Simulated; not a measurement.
# C2H7GaO (built from SMILES CC[O][GaH2]): a reaction path by the nudged elastic band

Aim: the minimum-energy path between two given structures and its highest point. Both ends were relaxed at PBE0-D4 in triple zeta. A second band with other settings follows.

Program: an electronic-structure code, Gaussian basis. Level of theory: PBE0-D4/def2-SVP. These are calculated values, not measurements.

16 further runs of the same task are left out: 16 set aside as unsound or not needed.

### 1 Where the work starts

The first end: 11 atoms, charge 0, spin multiplicity 1.

Atoms are counted from 1 here; the program's logs count them from 0.

Bond lengths: Ga1–O2 1.782 Å, Ga1–H6 1.565 Å, Ga1–H7 1.555 Å, O2–C3 1.407 Å, C3–C4 1.513 Å, C3–H8 1.101 Å, C3–H9 1.098 Å, C4–H5 1.092 Å, C4–H10 1.093 Å, C4–H11 1.093 Å. Angles: O2–Ga1–H6 115.8°, O2–Ga1–H7 114.0°, H6–Ga1–H7 130.1°, Ga1–O2–C3 123.7°, O2–C3–C4 110.9°, O2–C3–H8 111.6°, O2–C3–H9 108.1°, C4–C3–H8 109.7°, C4–C3–H9 109.6°, H8–C3–H9 106.8°, C3–C4–H5 110.3°, C3–C4–H10 110.8°, C3–C4–H11 110.7°, H5–C4–H10 108.1°, H5–C4–H11 108.5°, H10–C4–H11 108.2°.

Geometry (Å):

```mol
C2H7GaO
  3D, bonds by distance, orders not assigned

 11 10  0  0  0  0  0  0  0  0999 V2000
   -2.1139   -0.2901   -0.6922 Ga  0  0
   -0.3717   -0.0249   -0.9572 O   0  0
    0.6275   -0.4637   -0.0695 C   0  0
    1.3179    0.7096    0.5901 C   0  0
    1.7252    1.3840   -0.1661 H   0  0
   -2.4934   -1.0905    0.5978 H   0  0
   -3.0219    0.3147   -1.8003 H   0  0
    0.2177   -1.1336    0.7019 H   0  0
    1.3595   -1.0487   -0.6410 H   0  0
    0.6159    1.2757    1.2081 H   0  0
    2.1372    0.3677    1.2283 H   0  0
  1  2  8  0
  1  6  8  0
  1  7  8  0
  2  3  8  0
  3  4  8  0
  3  8  8  0
  3  9  8  0
  4  5  8  0
  4 10  8  0
  4 11  8  0
M  END
```

The second end:

| atom | x (Å) | y (Å) | z (Å) |
| --- | --- | --- | --- |
| Ga1 | -1.4164 | 0.5459 | -0.0166 |
| O2 | -0.0619 | -0.8522 | -1.0834 |
| C3 | 0.9061 | -0.6445 | 0.0041 |
| C4 | 0.4024 | 0.5053 | 0.8469 |
| H5 | 0.2805 | -0.4740 | -1.8979 |
| H6 | -2.5766 | -0.3516 | 0.5479 |
| H7 | -1.7175 | 1.6509 | -1.1013 |
| H8 | 0.9163 | -1.5874 | 0.5515 |
| H9 | 1.8934 | -0.4980 | -0.4412 |
| H10 | 0.4129 | 0.2791 | 1.9127 |
| H11 | 0.9609 | 1.4269 | 0.6771 |

### 2 The band at PBE0-D4/def2-SVP

File neb/in.yaml:

```yaml
crystal:
  periodic: [false, false, false]
  atoms:
    - {symbol: Ga, position_ang: [-2.113897, -0.290145, -0.692216]}
    - {symbol: O, position_ang: [-0.371662, -0.024868, -0.957158]}
    - {symbol: C, position_ang: [0.627477, -0.463711, -0.069497]}
    - {symbol: C, position_ang: [1.317903, 0.709646, 0.590075]}
    - {symbol: H, position_ang: [1.725173, 1.383961, -0.166103]}
    - {symbol: H, position_ang: [-2.493431, -1.090539, 0.597754]}
    - {symbol: H, position_ang: [-3.021880, 0.314736, -1.800273]}
    - {symbol: H, position_ang: [0.217714, -1.133586, 0.701910]}
    - {symbol: H, position_ang: [1.359470, -1.048705, -0.640995]}
    - {symbol: H, position_ang: [0.615897, 1.275745, 1.208116]}
    - {symbol: H, position_ang: [2.137238, 0.367665, 1.228287]}
basis:
  gaussian: {orbitals: def2-SVP}
hamiltonian: {xc: pbe0, dispersion: d4}
neb:
  images: 5
  climbing: true
  max_iterations: 40
  initial_path: idpp
  final_atoms:
    - {symbol: Ga, position_ang: [-1.416377, 0.545914, -0.016587]}
    - {symbol: O, position_ang: [-0.061907, -0.852246, -1.083356]}
    - {symbol: C, position_ang: [0.906067, -0.644549, 0.004062]}
    - {symbol: C, position_ang: [0.402420, 0.505312, 0.846916]}
    - {symbol: H, position_ang: [0.280496, -0.474032, -1.897863]}
    - {symbol: H, position_ang: [-2.576606, -0.351600, 0.547860]}
    - {symbol: H, position_ang: [-1.717525, 1.650865, -1.101253]}
    - {symbol: H, position_ang: [0.916279, -1.587386, 0.551514]}
    - {symbol: H, position_ang: [1.893429, -0.498046, -0.441170]}
    - {symbol: H, position_ang: [0.412859, 0.279051, 1.912673]}
    - {symbol: H, position_ang: [0.960864, 1.426917, 0.677102]}
```

Launch:

```bash
$ dft run in.yaml --threads 4 --pin off --events-out ev --progress --plain --max-ram 9574MiB
```

The program printed, cut to the lines that bear on the results:

```text
Functional definition: PBE0
  name "PBE0"
  cite "Adamo & Barone, J. Chem. Phys. 110, 6158 (1999) doi:10.1063/1.478522"
  cite "Perdew, Burke & Ernzerhof, Phys. Rev. Lett. 77, 3865 (1996) doi:10.1103/PhysRevLett.77.3865"
  parent pbe
[...]
1196 factors; integrals over basis functions are off by at most 2.5e-4 eV
[...]
mean field -56591.71276390 eV, -2079.7070848327 hartree, gradient 4.3e-5 eV, S^2 0.000000; 0 other end points of the search recorded, 0 dependent functions left out
[...]
reference -56591.71279462 eV, -2079.7070859616 hartree; 29, 29 occupied and 80, 80 virtual orbitals, 1196 factors
[... from here to the last solve, the lines of the solves are left out (121 solves) ...]
WARN: NEB end point (image 0): max|allowed force component| = 3.508e-1 eV/Å (the criterion of neb.relax_end_points is 1.000e-2). That is over neb.f_tol: it is no minimum, so the barrier can be far off. Relax it first
WARN: NEB end point (image 6): max|allowed force component| = 3.783e-1 eV/Å (the criterion of neb.relax_end_points is 1.000e-2). That is over neb.f_tol: it is no minimum, so the barrier can be far off. Relax it first
NEB iter   1: max|band force component| = 4.373e0 eV/Å  barrier→ = 5.8188 eV  barrier← = 5.2103 eV  Δτ_max = 0.2000 Å  (191 SCF iters)
[...]
NEB iter   5: max|band force component| = 1.413e0 eV/Å  barrier→ = 3.1056 eV  barrier← = 2.4971 eV  Δτ_max = 0.2000 Å  (144 SCF iters)
[...]
NEB iter   9: max|band force component| = 1.292e0 eV/Å  barrier→ = 1.7928 eV  barrier← = 1.1843 eV  CI = image 4  Δτ_max = 0.1989 Å  (141 SCF iters)
[...]
NEB iter  13: max|band force component| = 5.236e-1 eV/Å  barrier→ = 2.8406 eV  barrier← = 2.2321 eV  CI = image 4  Δτ_max = 0.0878 Å  (134 SCF iters)
[...]
NEB iter  15: max|band force component| = 5.985e-2 eV/Å  barrier→ = 2.8282 eV  barrier← = 2.2197 eV  CI = image 4  Δτ_max = 0.0116 Å  (127 SCF iters)
[...]
NEB iter  16: max|band force component| = 1.883e-2 eV/Å  barrier→ = 2.8280 eV  barrier← = 2.2195 eV  CI = image 4  CI's point: of a kind that is not told: the force calls were inconclusive, a negative curvature could not be distinguished from the path's own, the only one lies far off the [...]
Total energy: -56589.04740985 eV, -2079.6091348778 hartree
Atom 0 at    -1.420890     0.446753    -0.463846 Å, force     0.005798     0.004096     0.010185 eV/Å
Atom 1 at     0.120304    -0.571925    -1.253922 Å, force     0.007371    -0.015654     0.009626 eV/Å
Atom 2 at     0.742364    -0.890709     0.017814 Å, force    -0.011235     0.008701    -0.019021 eV/Å
Atom 3 at     0.634723     0.508891     0.630427 Å, force    -0.010975    -0.008637    -0.002503 eV/Å
Atom 4 at     0.386689     0.584159    -0.761859 Å, force     0.004855     0.013150     0.002555 eV/Å
Atom 5 at    -2.220663    -0.440514     0.542373 Å, force    -0.000346     0.000521    -0.001142 eV/Å
Atom 6 at    -1.900787     1.600014    -1.397046 Å, force    -0.001105    -0.000365    -0.002774 eV/Å
Atom 7 at     0.180733    -1.668139     0.563721 Å, force     0.001410    -0.001846     0.001483 eV/Å
Atom 8 at     1.769573    -1.248336    -0.156300 Å, force     0.002627     0.001200     0.004581 eV/Å
Atom 9 at     0.133588     0.600728     1.607873 Å, force     0.001714    -0.001002     0.001230 eV/Å
Atom 10 at     1.574369     1.079277     0.670664 Å, force    -0.000115    -0.000164    -0.004220 eV/Å
Dipole moment:     0.102614     0.075625     0.310887 e Å
```

Run time: 3.5 min. Hardware: 4 threads of Arm Neoverse V1, shared host.

The last band:

| image | path (Å) | energy (eV) | O2–H5 (Å) | O2–C3 (Å) | C4–H5 (Å) |
| --- | --- | --- | --- | --- | --- |
| 0 | 0.00 | 0.000 | 2.65 | 1.41 | 1.09 |
| 1 | 1.04 | 0.009 | 2.63 | 1.40 | 1.10 |
| 2 | 2.09 | 0.173 | 2.49 | 1.40 | 1.10 |
| 3 | 3.13 | 0.601 | 2.21 | 1.41 | 1.11 |
| 4 | 4.18 | 2.828 | 1.28 | 1.45 | 1.42 |
| 5 | 5.42 | 0.755 | 0.97 | 1.45 | 2.41 |
| 6 | 6.67 | 0.609 | 0.96 | 1.47 | 2.92 |

The highest image, 4:

```
Ga   -1.4209    0.4468   -0.4638
O     0.1203   -0.5719   -1.2539
C     0.7424   -0.8907    0.0178
C     0.6347    0.5089    0.6304
H     0.3867    0.5842   -0.7619
H    -2.2207   -0.4405    0.5424
H    -1.9008    1.6000   -1.3970
H     0.1807   -1.6681    0.5637
H     1.7696   -1.2483   -0.1563
H     0.1336    0.6007    1.6079
H     1.5744    1.0793    0.6707
```

### 3 The band at Hartree-Fock/def2-SVPD, other settings

neb/in.yaml, as its differences from that of step 2:

```diff
@@ -15,9 +15,9 @@
 basis:
-  gaussian: {orbitals: def2-SVP}
-hamiltonian: {xc: pbe0, dispersion: d4}
+  gaussian: {orbitals: def2-SVPD}
+hamiltonian: {xc: hf}
 neb:
-  images: 5
+  images: 3
   climbing: true
   max_iterations: 40
-  initial_path: idpp
+  initial_path: linear
   final_atoms:
```

Launch:

```bash
$ dft run in.yaml --threads 4 --pin off --events-out ev --progress --plain --max-ram 9574MiB
```

The program printed:

```text
Functional definition: HF
  name "HF"
  cite "Fock, Z. Phys. 61, 126 (1930) doi:10.1007/BF01340294"
[... 1 set-up line as earlier in the session ...]
  exchange = exact_x
  correlation = 0
1663 factors; integrals over basis functions are off by at most 3.3e-4 eV
mean field evaluation 1: about -56530.0064 eV, gradient 3.9e1 eV
mean field evaluation 2: about -56530.0562 eV, gradient 3.9e1 eV
mean field evaluation 4: about -56533.5862 eV, gradient 4.4e0 eV
mean field evaluation 8: about -56533.6462 eV, gradient 2.0e-4 eV
mean field -56533.64620346 eV, -2077.5731780956 hartree, gradient 1.8e-5 eV, S^2 0.000000; 0 other end points of the search recorded, 0 dependent functions left out
the calculation of the forces begins
reference -56533.64620346 eV, -2077.5731780956 hartree; 29, 29 occupied and 128, 128 virtual orbitals, 1663 factors
[... from here to the last solve, the lines of the solves are left out (96 solves) ...]
WARN: NEB end point (image 0): max|allowed force component| = 5.517e-1 eV/Å (the criterion of neb.relax_end_points is 1.000e-2). That is over neb.f_tol: it is no minimum, so the barrier can be far off. Relax it first
WARN: NEB end point (image 4): max|allowed force component| = 9.706e-1 eV/Å (the criterion of neb.relax_end_points is 1.000e-2). That is over neb.f_tol: it is no minimum, so the barrier can be far off. Relax it first
NEB iter   1: max|band force component| = 3.405e1 eV/Å  barrier→ = 14.3449 eV  barrier← = 13.5350 eV  Δτ_max = 0.2000 Å  (181 SCF iters)
NEB iter   2: max|band force component| = 5.219e0 eV/Å  barrier→ = 6.9795 eV  barrier← = 6.1696 eV  Δτ_max = 0.2000 Å  (112 SCF iters)
NEB iter   3: max|band force component| = 3.032e0 eV/Å  barrier→ = 4.9187 eV  barrier← = 4.1089 eV  Δτ_max = 0.2000 Å  (112 SCF iters)
NEB iter   4: max|band force component| = 1.932e0 eV/Å  barrier→ = 3.4070 eV  barrier← = 2.5971 eV  Δτ_max = 0.2000 Å  (103 SCF iters)
NEB iter   5: max|band force component| = 3.560e0 eV/Å  barrier→ = 2.5502 eV  barrier← = 1.7403 eV  Δτ_max = 0.1012 Å  (102 SCF iters)
NEB iter   6: max|band force component| = 1.644e0 eV/Å  barrier→ = 1.7740 eV  barrier← = 0.9642 eV  Δτ_max = 0.1982 Å  (96 SCF iters)
NEB iter   7: max|band force component| = 6.540e-1 eV/Å  barrier→ = 1.4063 eV  barrier← = 0.5964 eV  Δτ_max = 0.0777 Å  (96 SCF iters)
NEB iter   8: max|band force component| = 5.653e-1 eV/Å  barrier→ = 1.3626 eV  barrier← = 0.5527 eV  Δτ_max = 0.0250 Å  (99 SCF iters)
NEB iter   9: max|band force component| = 9.133e-1 eV/Å  barrier→ = 1.3561 eV  barrier← = 0.5462 eV  CI = image 3  Δτ_max = 0.1978 Å  (101 SCF iters)
NEB iter  10: max|band force component| = 3.535e0 eV/Å  barrier→ = 2.0874 eV  barrier← = 1.2775 eV  CI = image 3  Δτ_max = 0.0998 Å  (99 SCF iters)
NEB iter  11: max|band force component| = 3.470e0 eV/Å  barrier→ = 2.2596 eV  barrier← = 1.4498 eV  CI = image 3  Δτ_max = 0.2000 Å  (102 SCF iters)
NEB iter  12: max|band force component| = 3.363e0 eV/Å  barrier→ = 2.7551 eV  barrier← = 1.9453 eV  CI = image 3  Δτ_max = 0.2000 Å  (100 SCF iters)
NEB iter  13: max|band force component| = 2.162e0 eV/Å  barrier→ = 3.4973 eV  barrier← = 2.6875 eV  CI = image 3  Δτ_max = 0.2000 Å  (105 SCF iters)
NEB iter  14: max|band force component| = 1.831e0 eV/Å  barrier→ = 4.1049 eV  barrier← = 3.2950 eV  CI = image 3  Δτ_max = 0.1014 Å  (106 SCF iters)
NEB iter  15: max|band force component| = 1.679e0 eV/Å  barrier→ = 4.0475 eV  barrier← = 3.2377 eV  CI = image 3  Δτ_max = 0.0965 Å  (101 SCF iters)
NEB iter  16: max|band force component| = 9.050e-1 eV/Å  barrier→ = 3.8894 eV  barrier← = 3.0796 eV  CI = image 3  Δτ_max = 0.0858 Å  (103 SCF iters)
NEB iter  17: max|band force component| = 2.844e-1 eV/Å  barrier→ = 3.8368 eV  barrier← = 3.0270 eV  CI = image 3  Δτ_max = 0.0350 Å  (105 SCF iters)
NEB iter  18: max|band force component| = 1.767e-1 eV/Å  barrier→ = 3.8310 eV  barrier← = 3.0211 eV  CI = image 3  Δτ_max = 0.0231 Å  (106 SCF iters)
NEB iter  19: max|band force component| = 9.452e-2 eV/Å  barrier→ = 3.8279 eV  barrier← = 3.0181 eV  CI = image 3  Δτ_max = 0.0227 Å  (96 SCF iters)
1663 factors; integrals over basis functions are off by at most 9.9e-4 eV
mean field evaluation 800: about -56529.9314 eV, gradient 7.6e-1 eV
mean field -56529.93753895 eV, -2077.4368871884 hartree, gradient 1.8e-6 eV, S^2 0.000000; 0 other end points of the search recorded, 0 dependent functions left out
the calculation of the forces begins
reference -56529.93753895 eV, -2077.4368871884 hartree; 29, 29 occupied and 128, 128 virtual orbitals, 1663 factors
NEB iter  20: max|band force component| = 2.619e-2 eV/Å  barrier→ = 3.8268 eV  barrier← = 3.0169 eV  CI = image 3  CI's point: of a kind that is not told: the force calls were inconclusive, a negative curvature could not be distinguished from the path's own, the only one lies far off the path, or fixed occupations may fill a level only in part  Δτ_max = 0.0000 Å  (1108 SCF iters)
Total energy: -56529.81941053 eV, -2077.4325460491 hartree
Atom 0 at    -1.497948     0.304900    -0.490821 Å, force    -0.018730    -0.000790    -0.013205 eV/Å
Atom 1 at     0.144333    -0.533380    -1.207380 Å, force     0.003885     0.025166    -0.006700 eV/Å
Atom 2 at     0.842447    -0.811634     0.027055 Å, force     0.024834    -0.006289    -0.012369 eV/Å
Atom 3 at     0.626366     0.575201     0.651153 Å, force    -0.004538     0.018012    -0.002406 eV/Å
Atom 4 at     0.331335     0.593070    -0.760495 Å, force    -0.000636    -0.039389     0.004586 eV/Å
Atom 5 at    -2.247474    -0.606612     0.532986 Å, force     0.004888     0.003144     0.011274 eV/Å
Atom 6 at    -2.081789     1.388377    -1.452018 Å, force     0.005175     0.005073     0.006152 eV/Å
Atom 7 at     0.380322    -1.639915     0.562445 Å, force    -0.000308     0.005118     0.004508 eV/Å
Atom 8 at     1.877105    -1.058641    -0.198354 Å, force    -0.000251    -0.008766     0.001039 eV/Å
Atom 9 at     0.107101     0.594222     1.609549 Å, force    -0.009340     0.000783     0.004049 eV/Å
Atom 10 at     1.518204     1.194611     0.725779 Å, force    -0.004979    -0.002063     0.003072 eV/Å
Dipole moment:     0.021564     0.032455     0.260577 e Å
```

Run time: 3.6 min. Hardware: 4 threads of Arm Neoverse V1, shared host.

The last band:

| image | path (Å) | energy (eV) | O2–H5 (Å) | O2–C3 (Å) | C4–H5 (Å) |
| --- | --- | --- | --- | --- | --- |
| 0 | 0.00 | 0.000 | 2.65 | 1.41 | 1.09 |
| 1 | 1.31 | 0.041 | 2.59 | 1.39 | 1.09 |
| 2 | 2.63 | 0.399 | 2.33 | 1.40 | 1.09 |
| 3 | 3.94 | 3.827 | 1.23 | 1.45 | 1.44 |
| 4 | 6.10 | 0.810 | 0.96 | 1.47 | 2.92 |

The highest image, 3:

```
Ga   -1.49795    0.30490   -0.49082
O     0.14433   -0.53338   -1.20738
C     0.84245   -0.81163    0.02705
C     0.62637    0.57520    0.65115
H     0.33133    0.59307   -0.76050
H    -2.24747   -0.60661    0.53299
H    -2.08179    1.38838   -1.45202
H     0.38032   -1.63992    0.56244
H     1.87711   -1.05864   -0.19835
H     0.10710    0.59422    1.60955
H     1.51820    1.19461    0.72578
```

### 4 Results

| quantity | value |
| --- | --- |
| PBE0-D4/def2-SVP, 16 iterations | highest 2.828 eV (image 4), last end +0.609 eV |
| Hartree-Fock/def2-SVPD, 20 iterations | highest 3.827 eV (image 3), last end +0.810 eV |
| from earlier runs: barrier over the separately found saddle, CCSD(T)/def2-TZVPP | 2.889 eV |

The highest image lies 2.828 eV above the first end, and it climbed, so it estimates the saddle. The ends are not quite minima at this level (largest force component 0.38 eV/Å), so the heights are unreliable: relaxing the first end would lower it and raise the barrier above it. The highest image is 0.061 eV below the CCSD(T) barrier in triple zeta, which comes from separate runs on the saddle. The second band's highest image lies at 3.827 eV; the levels differ.
